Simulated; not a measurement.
# RbNdF4: from a guess to a relaxed structure, part 3 of 3

The task: take a trial cell of RbNdF4 to zero force and stress.

DFT PBE, scalar-relativistic, plane waves, PAW; 4f electrons in the core of a trivalent norm-conserving potential.

### 4 Full relaxation

The end of the coarse run is made exact in the group found at a tolerance of 0.06 Å and reduced to its primitive cell.

File input.yaml:

```yaml
crystal:
  lattice:
    - [0.0, 3.4721545637, 3.4721545637]
    - [3.4721545637, 0.0, 3.4721545637]
    - [3.4721545637, 3.4721545637, 0.0]
  atoms:
    - { symbol: Rb, position: [0.75, 0.75, 0.75] }
    - { symbol: Nd, position: [0.5, 0.5, 0.5] }
    - { symbol: F, position: [0.6220352951, 0.125988235, 0.125988235] }
    - { symbol: F, position: [0.125988235, 0.6220352951, 0.125988235] }
    - { symbol: F, position: [0.125988235, 0.125988235, 0.125988235] }
    - { symbol: F, position: [0.125988235, 0.125988235, 0.6220352951] }
basis:
  ecutwfc: 660
kpoints:
  mp_grid: { grid: [8, 8, 8] }
hamiltonian:
  xc: pbe
  pseudopotentials:
    kind: paw
    paw: { Nd: "pseudopotentials/pbe/nc/lanthanide_3plus/Nd.nc.paw" }
scf:
  occupations: { method: gaussian, width: 0.02 }
output:
  forces: true
  stress: true
  eigenvalues: true
relax:
  adjacent_minimum: "off"
  f_tol: 0.01
  max_steps: 80
  cell: { stress_tol: 0.05 }
```

On the command line:

```console
$ dft run input.yaml --threads 1 --pin off --max-ram 2560MiB --backend cpu --events-out ev --progress --plain --runs-dir out
```

The program printed:

```text
Warning: RAYON_NUM_THREADS=1 ignored (pool sized by the plan → 1); use --threads N
Nd: read from a norm-conserving record beside PAW files; such a site has no one-centre terms, and under a hybrid no exact exchange with its core (scaled_semilocal), whatever hamiltonian.pseudopotentials.frozen_core_exchange says
Engine: dft, aarch64-unknown-linux-gnu
Pseudopotentials: kind: paw
Pseudopotential: Rb, paw, valence charge 9, recommended cutoff 420 eV (normal), Rb.paw
Pseudopotential: Nd, nc, valence charge 11, recommended cutoff 653.07327 eV (normal), <dir>
Pseudopotential: F, paw, valence charge 7, recommended cutoff 420 eV (normal), F.paw
Functional definition: PBE
  parameter kappa = 0.804
  parameter beta = 0.06672455060314922
  exchange = pbe_x(kappa = kappa, mu = beta*pi^2/3)
  correlation = pbe_c(beta = beta)
Crystal: 6 atoms, lattice volume = 83.720 Å³
Basis set: ecut = 660 eV, 3215 PW (Γ), exchange–correlation on 90×90×90 points (8 copies of the dense FFT grid, shifted against one another)
Bands: 30, of which v1, the nominal top of the filled ones, is band 24 counted from 1 (23 counted from 0)
Symmetry: 24 space group operations
Space group: F-43m (ITA 216), of the structure as read, at distance tolerance 4.4e-5 Å
k-points: 29 of 512 (time reversal used)
Non-local potential: Rb, projectors of the file, l = 0: 3, l = 1: 2, l = 2: 2
Non-local potential: Nd, projectors of the file, l = 0: 2, l = 1: 2, l = 2: 2, l = 3: 1
Non-local potential: F, projectors of the file, l = 0: 2, l = 1: 2, l = 2: 1
PAW form: soft (Blöchl's): semilocal exchange-correlation on the pseudo side does not see the compensation charge
PAW one-centre angular grid: Rb, 110 points (default); XC on 64 Gauss nodes
PAW one-centre angular grid: F, 110 points (default); XC on 64 Gauss nodes
Initial density: superposition of atomic densities (chi_scale 0.1, normalization cell, long waves kept (reshape's long-wave potential 0.00 eV rms))
Initial wavefunctions: pseudopotential atomic-orbital guess
Functional: x = pbe(κ = 0.804, μ = 0.2195149727645171), c = pbe(β = 0.06672455060314922)
SCF iter   1: F=—  HF=-7552.594364 eV  |F-HF|=—  |Δ(HF+E_count)|=         —  Δρ=3.71e-1  dr2=1.62e2  ethr=3.10e-3  ⟨swp⟩=7.2  Hψ=4368  notcnv=0
preconditioner: auto → Kerker (q_TF=auto, 2.487 Å⁻¹)  [metal: Δε(μ)=0.004 eV  Ē_g=11.447 eV  σ=0.020 eV  W_gap=0.11  n_scr=14 (ndim 8)  ℏωp=26.9 eV  f_vac=0.000  D(μ)=5.01/eV (n_scr^D=58)]
SCF iter   2: F=—  HF=-7543.002892 eV  |F-HF|=—  |Δ(HF+E_count)|=    9.59e0  Δρ=6.44e-2  dr2=1.60e0  ethr=3.10e-3  ⟨swp⟩=4.9  Hψ=2280  notcnv=0  defer=35
preconditioner: auto → none  [insulator: Δε(μ)=2.320 eV  Ē_g=13.041 eV  σ=0.020 eV  W_gap=1.00  n_scr=14 (ndim 8)  ℏωp=26.9 eV  f_vac=0.000  D(μ)=0.00/eV (n_scr^D=0)  ε∞_Penn≈5.3]
SCF iter   3: F=—  HF=-7542.449060 eV  |F-HF|=—  |Δ(HF+E_count)|=   5.54e-1  Δρ=2.95e-2  dr2=2.03e-1  ethr=3.10e-3  ⟨swp⟩=3.1  Hψ=1770  notcnv=0  defer=34
SCF iter   4: F=—  HF=-7542.432546 eV  |F-HF|=—  |Δ(HF+E_count)|=   1.65e-2  Δρ=8.17e-3  dr2=4.39e-2  ethr=4.22e-4  ⟨swp⟩=2.7  Hψ=1535  notcnv=0  defer=34
SCF iter   5: F=—  HF=-7542.430121 eV  |F-HF|=—  |Δ(HF+E_count)|=   2.43e-3  Δρ=4.00e-3  dr2=2.01e-2  ethr=9.15e-5  ⟨swp⟩=2.0  Hψ=1003  notcnv=0  defer=34
SCF iter   6: F=—  HF=-7542.426372 eV  |F-HF|=—  |Δ(HF+E_count)|=   3.75e-3  Δρ=2.29e-3  dr2=6.56e-3  ethr=4.20e-5  ⟨swp⟩=2.3  Hψ=1029  notcnv=0  defer=30
SCF iter   7: F=—  HF=-7542.424681 eV  |F-HF|=—  |Δ(HF+E_count)|=   1.69e-3  Δρ=7.43e-4  dr2=6.16e-4  ethr=1.37e-5  ⟨swp⟩=2.1  Hψ=1390  notcnv=0  defer=30
SCF iter   8: F=—  HF=-7542.424485 eV  |F-HF|=—  |Δ(HF+E_count)|=   1.96e-4  Δρ=6.63e-5  dr2=7.23e-6  ethr=1.28e-6  ⟨swp⟩=2.4  Hψ=1466  notcnv=0  defer=30
SCF iter   9: F=—  HF=-7542.424562 eV  |F-HF|=—  |Δ(HF+E_count)|=   7.71e-5  Δρ=7.76e-5  dr2=7.20e-6  ethr=1.51e-8  ⟨swp⟩=2.1  Hψ=1540  notcnv=0  defer=30
SCF iter  10: F=-7542.424560 eV  HF=-7542.424560 eV  |F-HF|=6.81e-9  |Δ(HF+E_count)|=   2.11e-6  Δρ=2.43e-6  dr2=7.99e-9  ethr=2.08e-10  ⟨swp⟩=11.9  Hψ=5539  notcnv=0
SCF 1 converged in 10 iterations: F = -7542.424560 eV  dr2 = 7.99e-9
relax step   1: F+E_penalty+E_count = -7542.42456016 eV  Δ(F+E_penalty+E_count) = +0.000e0 eV  max|allowed force component| = 7.759e-3 eV/Å  Δτ_max = 0.0000 Å  P = -0.051 GPa  Ω = 83.720 Å³  (10 SCF iters, dr2 threshold 1.00e-7 eV, accepted)
Crystal: 6 atoms, lattice volume = 83.628 Å³
Initial density: handed on by an earlier stage of this run
Initial wavefunctions: those handed on with the density
iter 1 solved again at ethr=1.07e-7 eV; its pass at ethr=3.10e-3 eV (dr2=5.16e-5 eV) is discarded
SCF iter   1: F=—  HF=-7542.424480 eV  |F-HF|=—  |Δ(HF+E_count)|=         —  Δρ=3.24e-4  dr2=5.30e-5  ethr=1.07e-7  ⟨swp⟩=2.0  Hψ=4142  notcnv=0
preconditioner: auto → none  [insulator: Δε(μ)=2.081 eV  Ē_g=13.556 eV  σ=0.020 eV  W_gap=1.00  n_scr=14 (ndim 8)  ℏωp=27.5 eV  f_vac=0.000  D(μ)=0.00/eV (n_scr^D=0)  ε∞_Penn≈5.1]
SCF iter   2: F=—  HF=-7542.424459 eV  |F-HF|=—  |Δ(HF+E_count)|=   2.16e-5  Δρ=1.20e-4  dr2=2.37e-6  ethr=1.07e-7  ⟨swp⟩=2.0  Hψ=1218  notcnv=0
SCF iter   3: F=—  HF=-7542.424564 eV  |F-HF|=—  |Δ(HF+E_count)|=   1.05e-4  Δρ=3.99e-5  dr2=1.56e-7  ethr=4.93e-9  ⟨swp⟩=2.0  Hψ=1218  notcnv=0
SCF iter   4: F=—  HF=-7542.424564 eV  |F-HF|=—  |Δ(HF+E_count)|=   1.60e-7  Δρ=1.02e-5  dr2=2.23e-8  ethr=3.25e-10  ⟨swp⟩=2.2  Hψ=1377  notcnv=0
iter 5 did not close the SCF: its close was put off for the readings that it lacked (scf_convergence_deferred on its scf_iter line)
SCF iter   5: F=-7542.424564 eV  HF=-7542.424564 eV  |F-HF|=7.64e-11  |Δ(HF+E_count)|=   8.07e-9  Δρ=1.15e-6  dr2=2.62e-10  ethr=4.65e-11  ⟨swp⟩=2.9  Hψ=1760  notcnv=0
SCF iter   6: F=-7542.424564 eV  HF=-7542.424564 eV  |F-HF|=1.82e-12  |Δ(HF+E_count)|=  1.24e-10  Δρ=1.45e-7  dr2=7.91e-12  ethr=1.00e-12  ⟨swp⟩=2.1  Hψ=3143  notcnv=0
SCF 2 converged in 6 iterations: F = -7542.424564 eV  dr2 = 7.91e-12
relax step   2: F+E_penalty+E_count = -7542.42456393 eV  Δ(F+E_penalty+E_count) = -3.771e-6 eV  max|allowed force component| = 8.521e-3 eV/Å  Δτ_max = 0.0015 Å  P = +0.039 GPa  Ω = 83.628 Å³  energy of the carried Pulay correction = +4.152e-6 eV  (6 SCF iters, dr2 threshold 6.46e-9 eV, rejected (line search))
Crystal: 6 atoms, lattice volume = 83.674 Å³
iter 1 solved again at ethr=3.09e-8 eV; its pass at ethr=3.10e-3 eV (dr2=1.48e-5 eV) is discarded
SCF iter   1: F=—  HF=-7542.424513 eV  |F-HF|=—  |Δ(HF+E_count)|=         —  Δρ=1.77e-4  dr2=1.52e-5  ethr=3.09e-8  ⟨swp⟩=2.1  Hψ=4128  notcnv=0
preconditioner: auto → none  [insulator: Δε(μ)=2.085 eV  Ē_g=13.555 eV  σ=0.020 eV  W_gap=1.00  n_scr=14 (ndim 8)  ℏωp=27.5 eV  f_vac=0.000  D(μ)=0.00/eV (n_scr^D=0)  ε∞_Penn≈5.1]
SCF iter   2: F=—  HF=-7542.424497 eV  |F-HF|=—  |Δ(HF+E_count)|=   1.57e-5  Δρ=6.55e-5  dr2=6.91e-7  ethr=3.09e-8  ⟨swp⟩=2.0  Hψ=1218  notcnv=0
SCF iter   3: F=—  HF=-7542.424589 eV  |F-HF|=—  |Δ(HF+E_count)|=   9.23e-5  Δρ=2.17e-5  dr2=4.48e-8  ethr=1.44e-9  ⟨swp⟩=2.0  Hψ=1218  notcnv=0
SCF iter   4: F=—  HF=-7542.424589 eV  |F-HF|=—  |Δ(HF+E_count)|=   4.84e-8  Δρ=5.28e-6  dr2=6.76e-9  ethr=9.34e-11  ⟨swp⟩=2.2  Hψ=1371  notcnv=0
SCF iter   5: F=—  HF=-7542.424589 eV  |F-HF|=—  |Δ(HF+E_count)|=   1.77e-9  Δρ=6.24e-7  dr2=7.84e-11  ethr=1.41e-11  ⟨swp⟩=2.9  Hψ=1774  notcnv=0
SCF iter   6: F=-7542.424589 eV  HF=-7542.424589 eV  |F-HF|=9.09e-13  |Δ(HF+E_count)|=  2.46e-11  Δρ=7.50e-8  dr2=1.79e-12  ethr=1.00e-12  ⟨swp⟩=5.0  Hψ=3354  notcnv=0
SCF 3 converged in 6 iterations: F = -7542.424589 eV  dr2 = 1.79e-12
relax step   3: F+E_penalty+E_count = -7542.42458942 eV  Δ(F+E_penalty+E_count) = -2.926e-5 eV  max|allowed force component| = 4.187e-4 eV/Å  Δτ_max = 0.0007 Å  P = -0.007 GPa  Ω = 83.674 Å³  energy of the carried Pulay correction = +2.075e-6 eV  (6 SCF iters, accepted)
Initial wavefunctions: pseudopotential atomic-orbital guess (no wavefunctions were taken with the density)
iter 1 solved again at ethr=7.24e-7 eV; its pass at ethr=3.10e-3 eV (dr2=3.48e-4 eV) is discarded
SCF iter   1: F=—  HF=-7542.424506 eV  |F-HF|=—  |Δ(HF+E_count)|=         —  Δρ=1.72e-6  dr2=9.26e-10  ethr=7.24e-7  ⟨swp⟩=4.4  Hψ=6995  notcnv=0
eigensolver tolerance schedule: the retry pair's looser diagonalisation over-reported the residual by 375353.23 of it (diagonalisation noise at an unbounded share of the residual, at the tolerance the schedule requests for it); recorded, not acted on — ethr = c·dr2/N_el stays at c = 1.0e-1
preconditioner: auto → none  [insulator: Δε(μ)=2.083 eV  Ē_g=13.554 eV  σ=0.020 eV  W_gap=1.00  n_scr=14 (ndim 8)  ℏωp=27.5 eV  f_vac=0.000  D(μ)=0.00/eV (n_scr^D=0)  ε∞_Penn≈5.1]
SCF iter   2: F=—  HF=-7542.424587 eV  |F-HF|=—  |Δ(HF+E_count)|=   8.14e-5  Δρ=9.45e-7  dr2=3.18e-10  ethr=1.93e-12  ⟨swp⟩=5.0  Hψ=3306  notcnv=0
SCF iter   3: F=—  HF=-7542.424587 eV  |F-HF|=—  |Δ(HF+E_count)|=  1.46e-11  Δρ=6.00e-7  dr2=1.13e-10  ethr=1.00e-12  ⟨swp⟩=1.0  Hψ=870  notcnv=0
iter 4 did not close the SCF: its close was put off for the readings that it lacked (scf_convergence_deferred on its scf_iter line)
SCF iter   4: F=-7542.424587 eV  HF=-7542.424587 eV  |F-HF|=2.73e-12  |Δ(HF+E_count)|=  1.82e-12  Δρ=3.17e-7  dr2=2.91e-11  ethr=1.00e-12  ⟨swp⟩=1.0  Hψ=870  notcnv=0
iter 5 did not close the SCF: its close was put off for the readings that it lacked (scf_convergence_deferred on its scf_iter line)
SCF iter   5: F=-7542.424587 eV  HF=-7542.424587 eV  |F-HF|=0.00e0  |Δ(HF+E_count)|=  6.37e-12  Δρ=1.37e-7  dr2=5.87e-12  ethr=1.00e-12  ⟨swp⟩=1.0  Hψ=870  notcnv=0
iter 6 did not close the SCF: its close was put off for the readings that it lacked (scf_convergence_deferred on its scf_iter line)
SCF iter   6: F=-7542.424587 eV  HF=-7542.424587 eV  |F-HF|=9.09e-13  |Δ(HF+E_count)|=  1.82e-12  Δρ=6.67e-8  dr2=1.34e-12  ethr=1.00e-12  ⟨swp⟩=1.0  Hψ=870  notcnv=0
iter 7 did not close the SCF: its close was put off for the readings that it lacked (scf_convergence_deferred on its scf_iter line)
SCF iter   7: F=-7542.424587 eV  HF=-7542.424587 eV  |F-HF|=1.82e-12  |Δ(HF+E_count)|=  9.09e-13  Δρ=2.31e-8  dr2=1.61e-13  ethr=1.00e-12  ⟨swp⟩=1.0  Hψ=870  notcnv=0
SCF iter   8: F=-7542.424587 eV  HF=-7542.424587 eV  |F-HF|=1.82e-12  |Δ(HF+E_count)|=    0.00e0  Δρ=8.17e-9  dr2=2.04e-14  ethr=1.00e-12  ⟨swp⟩=2.1  Hψ=2341  notcnv=0
SCF 4 converged in 8 iterations: F = -7542.424587 eV  dr2 = 2.04e-14
relax step   4: F+E_penalty+E_count = -7542.42458743 eV  Δ(F+E_penalty+E_count) = +1.986e-6 eV  max|allowed force component| = 4.189e-4 eV/Å  Δτ_max = 0.0000 Å  P = -0.007 GPa  Ω = 83.674 Å³  stress off target by 6.59e-3 GPa  SCF on the basis re-selected at this cell (its energy is not comparable with the rows above)  (8 SCF iters)
basis re-selected at this cell: Δ(F+E_penalty+E_count) = +1.986e-6 eV, ΔP = -0.000 GPa vs the last step (what re-selecting the basis moved, of the pressure what is left beyond the Pulay correction that the steps carried, after the strain that the cell walked since its last selection, with what the two solves' SCF thresholds leave and, on support functions, any second-order correction that the steps lacked; it is no measure of the basis error at this ecutwfc). This SCF's stress stands 6.59e-3 GPa from its target on what of the cell is left free (relax.cell.stress_tol is 5.00e-2 GPa) and its largest allowed force component is 4.19e-4 eV/Å (relax.f_tol is 1.00e-2 eV/Å): within both
SCF converged after 8 iterations
Free energy (F): -7542.424587 eV
Harris-Foulkes:  -7542.424587 eV  (|F-HF|=1.82e-12)
Internal energy: -7542.424587 eV  (E = F + TS)
E sigma→0 (E₀):  -7542.424587 eV
Fermi energy:    9.704442 eV
--- Per-component energies (eV) ---
  E_band       = -125.670037
  E_kinetic    = 1253.491807
  E_local      = -2750.810991  (includes V_loc(G=0)·N_el)
  E_nonlocal   = 519.804155
  E_hartree    = 939.281735
  E_xc         = -705.022961
  E_vxc        = -726.924332  (∫ρ·V_xc dr)
  E_paw        = -3419.080297  (= ΣΔE_a)
  E_vpaw       = -299.795357  (= ΣTr[D̂ρ^β])
  E_aug_tail   = 0.001213  (compensation charges beyond the density's cutoff)
  E_ewald      = -3380.089249
  E_smearing   = -0.000000  (= −TS)
  E_closure    = -0.000000  (closes the sum)
  Σ components = -7542.424587   (vs F -7542.424587, Δ=0.00e0)
--- Forces (eV/Å), atoms counted from 1 ---
  atom   1  Rb     0.00000000    -0.00000000    -0.00000000
  atom   2  Nd     0.00000000     0.00000000     0.00000000
  atom   3  F      0.00041890    -0.00041890    -0.00041890
  atom   4  F     -0.00041890     0.00041890    -0.00041890
  atom   5  F      0.00041890     0.00041890     0.00041890
  atom   6  F     -0.00041890    -0.00041890     0.00041890
  max |Σ_I F_I| component: 5.50e-17 eV/Å
--- Stress (GPa, compression-positive) ---
       -0.006592      -0.000000      -0.000000
       -0.000000      -0.006592      -0.000000
       -0.000000      -0.000000      -0.006592
  P = ⅓ Tr σ = -0.0066 GPa (-0.066 kbar)
--- Band table (eV; the first three rows and the last of 29) ---
  k-point 0: bands = ["-30.7743", "-18.3684", "-12.7822", "-11.8135", "-11.8135", "-11.8135", "-11.5294", "-11.5294", "-11.5294", "-2.6509", "-2.6509", "-2.6509", "4.5080", "4.7068", "4.7068", "5.0467", "5.0467", "5.0467", "7.4496", "7.4496", "7.4496", "8.6628", "8.6628", "8.6628", "11.8259", "11.8259", "11.8259", "12.4863", "12.5282", "12.5282"]
  k-point 1: bands = ["-30.7735", "-18.3724", "-12.7946", "-11.8631", "-11.8138", "-11.8138", "-11.5336", "-11.5336", "-11.4715", "-2.6423", "-2.6423", "-2.6030", "4.5892", "4.8168", "4.8168", "4.9706", "5.0751", "5.0751", "7.3302", "7.3302", "7.4518", "8.4664", "8.6412", "8.6412", "11.7407", "11.7407", "11.8089", "12.5562", "12.5562", "12.8608"]
  k-point 2: bands = ["-30.7717", "-18.3817", "-12.8359", "-11.9362", "-11.8138", "-11.8138", "-11.5447", "-11.5447", "-11.3629", "-2.6202", "-2.6202", "-2.5098", "4.6758", "5.0410", "5.0464", "5.0464", "5.2125", "5.2125", "7.0139", "7.0139", "7.4572", "7.9824", "8.5936", "8.5936", "11.5917", "11.6412", "11.6412", "12.4970", "12.4970", "13.6740"]
  k-point 28: bands = ["-30.7673", "-18.4017", "-12.7182", "-12.4822", "-11.9912", "-11.6832", "-11.4901", "-11.2923", "-11.2410", "-2.6386", "-2.4789", "-2.3825", "5.2207", "5.2944", "5.4240", "5.5635", "5.8498", "5.9892", "6.4506", "6.4752", "6.9261", "6.9827", "8.3016", "8.3139", "11.0168", "11.0258", "11.6164", "11.9230", "12.2066", "14.5823"]
--- Relaxed structure (3 steps of the walk, 2 accepted, 1 SCFs on fresh bases) ---
  F+E_penalty+E_count = -7542.42458743 eV   max|allowed force component| = 4.189e-4 eV/Å   (the final SCF, on the basis selected at the relaxed cell)
  cell:  # Å, volume = 83.6739 Å³
    - [1.592303760279872e-35, 3.47152300310145, 3.47152300310145]
    - [3.47152300310145, 3.662298648643705e-35, 3.47152300310145]
    - [3.47152300310145, 3.47152300310145, 3.0253771445317565e-35]
  atoms:
    - { symbol: Rb, position: [0.75, 0.75, 0.75] }
    - { symbol: Nd, position: [0.5, 0.5, 0.5] }
    - { symbol: F, position: [0.6218678686440068, 0.1260440437853311, 0.12604404378533107] }
    - { symbol: F, position: [0.1260440437853311, 0.6218678686440068, 0.12604404378533107] }
    - { symbol: F, position: [0.1260440437853311, 0.1260440437853311, 0.1260440437853311] }
    - { symbol: F, position: [0.1260440437853311, 0.1260440437853311, 0.6218678686440068] }
```

Wall time 51 s (1 thread of Arm Neoverse V2, shared host); peak memory 0.41 GiB.

Relaxation path:

```csv
step,E - E(step 1) (eV/cell),largest force component (eV/Å),pressure (GPa),volume (Å³)
1,0.0000,0.0078,-0.05,83.72
2,0.0000,0.0085,0.04,83.63
3,0.0000,0.0004,-0.01,83.67
4,0.0000,0.0004,-0.01,83.67
```

Step 1 is the start. Step 4 repeats the geometry before it on a plane-wave basis chosen anew for that cell, so its energy need not be comparable with the rows above. Step 2 was tried and not accepted.

Lengths and angles in the start's conventional setting:

|  | before | after | change |
| --- | --- | --- | --- |
| a (Å) | 6.944 | 6.943 | 0.0 % |
| b (Å) | 6.944 | 6.943 | 0.0 % |
| c (Å) | 6.944 | 6.943 | 0.0 % |
| volume (Å³/atom) | 13.95 | 13.95 | -0.1 % |
| shortest distance (Å) | 2.436 | 2.434 | -0.1 % |
| space group (0.01 Å) | F-43m | F-43m | same |

The run keeps the 24 symmetry operations of the start, so it could not have lowered the symmetry.

### 5 A further run, with the input changed

File input.yaml:

```yaml
crystal:
  lattice:
    - [0.0, 3.4715230031, 3.4715230031]
    - [3.4715230031, 0.0, 3.4715230031]
    - [3.4715230031, 3.4715230031, 0.0]
  atoms:
    - { symbol: Rb, position: [0.75, 0.75, 0.75] }
    - { symbol: Nd, position: [0.5, 0.5, 0.5] }
    - { symbol: F, position: [0.6218678686, 0.1260440438, 0.1260440438] }
    - { symbol: F, position: [0.1260440438, 0.6218678686, 0.1260440438] }
    - { symbol: F, position: [0.1260440438, 0.1260440438, 0.1260440438] }
    - { symbol: F, position: [0.1260440438, 0.1260440438, 0.6218678686] }
basis:
  ecutwfc: 660
kpoints:
  mp_grid: { grid: [8, 8, 8] }
hamiltonian:
  xc: pbe
  pseudopotentials:
    kind: paw
    paw: { Nd: "pseudopotentials/pbe/nc/lanthanide_3plus/Nd.nc.paw" }
scf:
  occupations: { method: gaussian, width: 0.02 }
  convergence: { dr2_threshold: 0.0 }
  max_iter: 60
output:
  forces: true
  eigenvalues: true
  stress: true
```

On the command line:

```console
$ dft run input.yaml --threads 1 --pin off --max-ram 2560MiB --backend cpu --events-out ev --progress --plain --runs-dir out
```

The program printed:

```text
Error: invalid value for `scf.convergence.dr2_threshold`: must be finite and > 0; got 0 eV
```

Wall time 0.02 s (1 thread of Arm Neoverse V2, shared host); peak memory 0.031 GiB.

### 6 What went wrong

Nothing was computed: the input was turned down at the start. It says: «invalid value for `scf.convergence.dr2_threshold`: must be finite and > 0; got 0 eV»

In the input, scf.convergence.dr2_threshold is 0.0. The program checks this value's range before starting, and it fails the check.

What to do: delete scf.convergence.dr2_threshold (the default then holds).

### 7 What came out

This closing draws on all 3 parts. Changes of volume or cell count from the first structure of part 1.

```
                                                              quantity                                                                      value
                                symmetry at the end (tolerance 0.02 Å)                                                space group F-43m (No. 216)
                                                     conventional cell  a = 6.943 Å, b = 6.943 Å, c = 6.943 Å, α = 90.00°, β = 90.00°, γ = 90.00°
                                                                volume                                                              13.95 Å³/atom
energy over the elements (uncorrected; H, N, O, F and Cl as molecules)                                                              -2.12 eV/atom
                                                       gap on the mesh                                                                    2.08 eV
```

What this shows: The space group F-43m (No. 216) is kept, and the volume per atom shrinks by 29.6 % from the first guess. A negative formation energy is needed for stability but isn't enough; other structures and compounds were not set against it here. No finished test with a distortion of lower symmetry is shown, so the end may be a saddle point. These runs have no spin-orbit coupling; with Nd it would split and shift bands. The lanthanide's 4f electrons sit in the core of its potential, so it is trivalent by construction and shows no f bands or moments.
